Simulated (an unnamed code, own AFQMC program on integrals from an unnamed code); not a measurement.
# NiH2O+ (quartet): quantum Monte Carlo beside coupled cluster, def2-TZVP

Aim: compute NiH2O+ (quartet) with auxiliary-field quantum Monte Carlo on the same integrals as coupled cluster, and set the energies side by side.

Program: unnamed code, Gaussian basis, and an in-house AFQMC program on its integrals; all values are calculated. Level of theory: def2-TZVP, frozen cores. These are calculated values, not measurements.

The runs, in order: CCSD(T) on UHF; PBE (unrestricted); CCSD(T) on UHF; r2SCAN (unrestricted); CCSD(T) on UHF; PBE0 (unrestricted); B3LYP (unrestricted); wB97M-V (unrestricted); B2PLYP (unrestricted); Phaseless AFQMC, CISD trial on UHF.

1 further run of the same task is left out (it didn't finish).

## Step 1: The system

The geometry is a PBE0/def2-TZVP stationary point (not a proven minimum) of the parent state, kept for this charge and spin.

4 atoms, charge 1, spin multiplicity 4.

Atoms are counted from 1 here; the program's logs count them from 0.

Bond lengths: Ni1–O2 2.146 Å, O2–H3 0.962 Å, O2–H4 0.962 Å. Angles: Ni1–O2–H3 125.8°, Ni1–O2–H4 125.8°, H3–O2–H4 108.3°.

## Step 2: CCSD(T) on UHF

File in.yaml:

```yaml
crystal:
  periodic: [false, false, false]
  atoms:
    - {symbol: Ni, position_ang: [0.000000, 0.000000, 0.518829]}
    - {symbol: O, position_ang: [0.000000, 0.000000, -1.627289]}
    - {symbol: H, position_ang: [0.000000, 0.779808, -2.190693]}
    - {symbol: H, position_ang: [0.000000, -0.779808, -2.190693]}
basis:
  gaussian: {orbitals: def2-TZVP}
total_charge: 1
magnetization: {spin_polarized: true, initial_magnetization: 3}
correlation: {method: ccsd_t, electrons: outside_noble_gas, hamiltonian_folder: ham}
```

Run with:

```console
$ dft run in.yaml --threads 1 --pin off --events-out ev --progress --plain --max-ram 24576MiB --backend cuda --devices 0, --max-vram 18GiB
```

What it wrote, cut to the lines that bear on the results:

```text
Functional definition: HF
  name "HF"
  cite "Fock, Z. Phys. 61, 126 (1930) doi:10.1007/BF01340294"
  parent pbe
[...]
744 factors; integrals over basis functions are off by at most 1.5e-3 eV
[...]
mean field -43067.34322810 eV, -1582.6956715390 hartree, gradient 1.2e-10 eV, S^2 3.752300; 22 other end points of the search recorded, 0 dependent functions left out
determinant -43067.34322810 eV, -1582.6956715390 hartree, with singles and doubles -43080.41975227 eV, -1583.1762249385 hartree
determinant -43067.34307896 eV, -1582.6956660582 hartree, with singles and doubles -43080.41909009 eV, -1583.1762006040 hartree
determinant -43067.25323335 eV, -1582.6923642930 hartree, with singles and doubles -43080.33362389 eV, -1583.1730597791 hartree
determinant -43067.21606227 eV, -1582.6909982811 hartree, with singles and doubles -43080.28698184 eV, -1583.1713457153 hartree
determinant -43066.79372046 eV, -1582.6754775056 hartree, with singles and doubles -43080.01782619 eV, -1583.1614544277 hartree
determinant -43066.70034093 eV, -1582.6720458711 hartree, with singles and doubles -43079.94645841 eV, -1583.1588317099 hartree
determinant -43066.64783421 eV, -1582.6701162848 hartree, with singles and doubles -43079.88663763 eV, -1583.1566333370 hartree
determinant -43065.12559847 eV, -1582.6141751531 hartree, with singles and doubles -43078.57940574 eV, -1583.1085934510 hartree
determinant -43067.34322810 eV, -1582.6956715390 hartree, with singles and doubles -43080.42635673 eV, -1583.1764676479 hartree
determinant -43067.34307896 eV, -1582.6956660582 hartree, with singles and doubles -43080.42611658 eV, -1583.1764588228 hartree
determinant -43067.25323335 eV, -1582.6923642930 hartree, with singles and doubles -43080.34065076 eV, -1583.1733180117 hartree
determinant -43067.21606227 eV, -1582.6909982811 hartree, with singles and doubles -43080.29152552 eV, -1583.1715126924 hartree
determinant -43066.79372046 eV, -1582.6754775056 hartree, with singles and doubles -43080.04538112 eV, -1583.1624670525 hartree
determinant -43066.70034093 eV, -1582.6720458711 hartree, with singles and doubles -43079.97943307 eV, -1583.1600435065 hartree
determinant -43066.64783421 eV, -1582.6701162848 hartree, with singles and doubles -43079.91432875 eV, -1583.1576509667 hartree
10 core orbitals not correlated: weight in the atoms' cores, before any rotation towards them, 1.000 or more for the frozen orbitals, at most 0.000 for the correlated occupied ones
reference -43067.34322810 eV, -1582.6956715390 hartree; 10, 7 occupied and 68, 71 virtual orbitals, 744 factors
second order -13.10728004 eV of doubles, -0.00000000 eV of singles
cycle   1  -13.08312817 eV  change    4.5e-7 eV  update   5.2e-6
perturbative correction -0.30768498 eV, -0.0113072146 hartree
Total energy: -43080.73404126 eV, -1583.1877748459 hartree
```

Run time: 17 s. Hardware: 1 × NVIDIA H100 80GB HBM3 with 1 thread of AMD EPYC 7R13 (Zen 3), shared host; peak host memory 1.8 GiB.

From the report: ⟨S²⟩ of the determinant 3.752 (pure quartet: 3.75); correlation -13.3908 eV; T1 0.012; largest double amplitude 0.03.

This run also writes the integrals to the folder ham.

## Step 3: PBE (unrestricted)

in.yaml: that of step 2 with these lines changed.

```diff
@@ -11,2 +11,3 @@
 magnetization: {spin_polarized: true, initial_magnetization: 3}
-correlation: {method: ccsd_t, electrons: outside_noble_gas, hamiltonian_folder: ham}
+hamiltonian: {xc: {name: PBE}}
+output: {orbitals: {seedname: orbitals}}
```

Run with:

```console
$ dft run in.yaml --threads 1 --pin off --events-out ev --progress --plain --max-ram 8192MiB --backend cpu
```

What it wrote, cut to the lines that bear on the results:

```text
Functional definition: PBE
  name "PBE"
  cite "Perdew, Burke & Ernzerhof, Phys. Rev. Lett. 77, 3865 (1996) doi:10.1103/PhysRevLett.77.3865"
  parent pbe
[...]
686 factors; their error is unknown
[...]
mean field -43106.30015345 eV, -1584.1273121398 hartree, gradient 2.6e-6 eV, S^2 3.750629; 16 other end points of the search recorded, 0 dependent functions left out
reference -43106.30019819 eV, -1584.1273137838 hartree; 20, 17 occupied and 68, 71 virtual orbitals, 686 factors
Total energy: -43106.30019819 eV, -1584.1273137838 hartree
```

It took 29 s on 1 thread of AMD EPYC 7R13 (Zen 3), shared host; peak memory 1.8 GiB.

From the report: ⟨S²⟩ of the determinant 3.751 (pure quartet: 3.75).

## Step 4: CCSD(T) on UHF

in.yaml: that of step 3 with these lines changed.

```diff
@@ -8,6 +8,5 @@
 basis:
-  gaussian: {orbitals: def2-TZVP}
+  gaussian: {orbitals: def2-TZVPP}
 total_charge: 1
 magnetization: {spin_polarized: true, initial_magnetization: 3}
-hamiltonian: {xc: {name: PBE}}
-output: {orbitals: {seedname: orbitals}}
+correlation: {method: ccsd_t, electrons: outside_noble_gas}
```

Run with:

```console
$ dft run in.yaml --threads 1 --pin off --events-out ev --progress --plain --max-ram 24576MiB --backend cuda --devices 0, --max-vram 18GiB
```

What it wrote, cut to the lines that bear on the results:

```text
Functional definition: HF
  name "HF"
  cite "Fock, Z. Phys. 61, 126 (1930) doi:10.1007/BF01340294"
  parent pbe
[...]
810 factors; integrals over basis functions are off by at most 1.4e-3 eV
[...]
mean field -43067.50396659 eV, -1582.7015785695 hartree, gradient 2.5e-10 eV, S^2 3.752694; 25 other end points of the search recorded, 0 dependent functions left out
determinant -43067.50396659 eV, -1582.7015785695 hartree, with singles and doubles -43082.14610654 eV, -1583.2396672877 hartree
determinant -43067.50379757 eV, -1582.7015723582 hartree, with singles and doubles -43082.14672127 eV, -1583.2396898790 hartree
determinant -43067.41369874 eV, -1582.6982612873 hartree, with singles and doubles -43082.05772106 eV, -1583.2364191815 hartree
determinant -43067.37656453 eV, -1582.6968966301 hartree, with singles and doubles -43082.00870849 eV, -1583.2346180027 hartree
[...]
determinant -43067.37656453 eV, -1582.6968966301 hartree, with singles and doubles -43081.92224513 eV, -1583.2314405329 hartree
determinant -43066.96314928 eV, -1582.6817039000 hartree, with singles and doubles -43081.66021449 eV, -1583.2218110845 hartree
determinant -43066.86827776 eV, -1582.6782174360 hartree, with singles and doubles -43081.59079777 eV, -1583.2192600670 hartree
determinant -43066.81640499 eV, -1582.6763111467 hartree, with singles and doubles -43081.52419647 eV, -1583.2168125143 hartree
10 core orbitals not correlated: weight in the atoms' cores, before any rotation towards them, 1.000 or more for the frozen orbitals, at most 0.000 for the correlated occupied ones
reference -43067.50396659 eV, -1582.7015785695 hartree; 10, 7 occupied and 103, 106 virtual orbitals, 810 factors
second order -14.70247029 eV of doubles, -0.00000000 eV of singles
cycle   1  -14.55556700 eV  change    1.1e-6 eV  update   5.5e-6
perturbative correction -0.40206625 eV, -0.0147756623 hartree
Total energy: -43082.46159984 eV, -1583.2512614529 hartree
```

It took 21 s on 1 × NVIDIA H100 80GB HBM3 with 1 thread of AMD EPYC 7R13 (Zen 3), shared host; peak host memory 1.8 GiB.

From the report: ⟨S²⟩ of the determinant 3.753 (pure quartet: 3.75); correlation -14.9576 eV; T1 0.013; largest double amplitude 0.03.

## Step 5: r2SCAN (unrestricted)

in.yaml: that of step 4 with these lines changed.

```diff
@@ -8,5 +8,5 @@
 basis:
-  gaussian: {orbitals: def2-TZVPP}
+  gaussian: {orbitals: def2-TZVP}
 total_charge: 1
 magnetization: {spin_polarized: true, initial_magnetization: 3}
-correlation: {method: ccsd_t, electrons: outside_noble_gas}
+hamiltonian: {xc: {name: r2SCAN}}
```

Run with:

```console
$ dft run in.yaml --threads 1 --pin off --events-out ev --progress --plain --max-ram 8192MiB --backend cpu
```

What it wrote, cut to the lines that bear on the results:

```text
Functional definition: r2SCAN
  name "r2SCAN"
  cite "Furness, Kaplan, Ning, Perdew & Sun, J. Phys. Chem. Lett. 11, 8208 (2020) doi:10.1021/acs.jpclett.0c02405"
  cite "Furness, Kaplan, Ning, Perdew & Sun, J. Phys. Chem. Lett. 11, 9248 (2020) doi:10.1021/acs.jpclett.0c03077"
  parent r2scan
[...]
686 factors; their error is unknown
[...]
mean field -43114.17638705 eV, -1584.4167583858 hartree, gradient 8.9e-6 eV, S^2 3.751620; 7 other end points of the search recorded, 0 dependent functions left out
reference -43114.17640419 eV, -1584.4167590157 hartree; 20, 17 occupied and 68, 71 virtual orbitals, 686 factors
Total energy: -43114.17640419 eV, -1584.4167590157 hartree
```

It took 43 s on 1 thread of AMD EPYC 7R13 (Zen 3), shared host; peak memory 1.8 GiB.

From the report: ⟨S²⟩ of the determinant 3.752 (pure quartet: 3.75).

## Step 6: CCSD(T) on UHF

in.yaml: that of step 5 with these lines changed.

```diff
@@ -8,5 +8,5 @@
 basis:
-  gaussian: {orbitals: def2-TZVP}
+  gaussian: {orbitals: "def2-QZVPP.json"}
 total_charge: 1
 magnetization: {spin_polarized: true, initial_magnetization: 3}
-hamiltonian: {xc: {name: r2SCAN}}
+correlation: {method: ccsd_t, electrons: outside_noble_gas}
```

Run with:

```console
$ dft run in.yaml --threads 1 --pin off --events-out ev --progress --plain --max-ram 24576MiB --backend cuda --devices 0, --max-vram 18GiB
```

What it wrote, cut to the lines that bear on the results:

```text
Functional definition: HF
  name "HF"
  cite "Fock, Z. Phys. 61, 126 (1930) doi:10.1007/BF01340294"
  parent pbe
[...]
1410 factors; integrals over basis functions are off by at most 8.7e-4 eV
[...]
mean field -43068.49833992 eV, -1582.7381211153 hartree, gradient 1.7e-9 eV, S^2 3.752787; 22 other end points of the search recorded, 0 dependent functions left out
determinant -43068.49833992 eV, -1582.7381211153 hartree, with singles and doubles -43084.21854827 eV, -1583.3158281165 hartree
determinant -43068.49819542 eV, -1582.7381158052 hartree, with singles and doubles -43084.21870467 eV, -1583.3158338643 hartree
determinant -43068.40819174 eV, -1582.7348082308 hartree, with singles and doubles -43084.12525319 eV, -1583.3123995857 hartree
determinant -43068.37115621 eV, -1582.7334472001 hartree, with singles and doubles -43084.07674960 eV, -1583.3106171116 hartree
[...]
determinant -43068.37115621 eV, -1582.7334472001 hartree, with singles and doubles -43083.90237576 eV, -1583.3042089913 hartree
determinant -43067.96279683 eV, -1582.7184402700 hartree, with singles and doubles -43083.63887364 eV, -1583.2945254671 hartree
determinant -43067.86400735 eV, -1582.7148098234 hartree, with singles and doubles -43083.56498047 eV, -1583.2918099429 hartree
determinant -43067.81226020 eV, -1582.7129081506 hartree, with singles and doubles -43083.49839276 eV, -1583.2893628897 hartree
10 core orbitals not correlated: weight in the atoms' cores, before any rotation towards them, 1.000 or more for the frozen orbitals, at most 0.000 for the correlated occupied ones
reference -43068.49833992 eV, -1582.7381211153 hartree; 10, 7 occupied and 197, 200 virtual orbitals, 1410 factors
second order -15.79294103 eV of doubles, -0.00000000 eV of singles
cycle   1  -15.54296111 eV  change    2.5e-6 eV  update   4.7e-6
perturbative correction -0.48621624 eV, -0.0178681172 hartree
Total energy: -43084.52751726 eV, -1583.3271825178 hartree
```

Wall time 56 s (1 × NVIDIA H100 80GB HBM3 with 1 thread of AMD EPYC 7R13 (Zen 3), shared host); peak host memory 1.8 GiB.

From the report: ⟨S²⟩ of the determinant 3.753 (pure quartet: 3.75); correlation -16.0292 eV; T1 0.014; largest double amplitude 0.02.

[end of part 1 of 2]
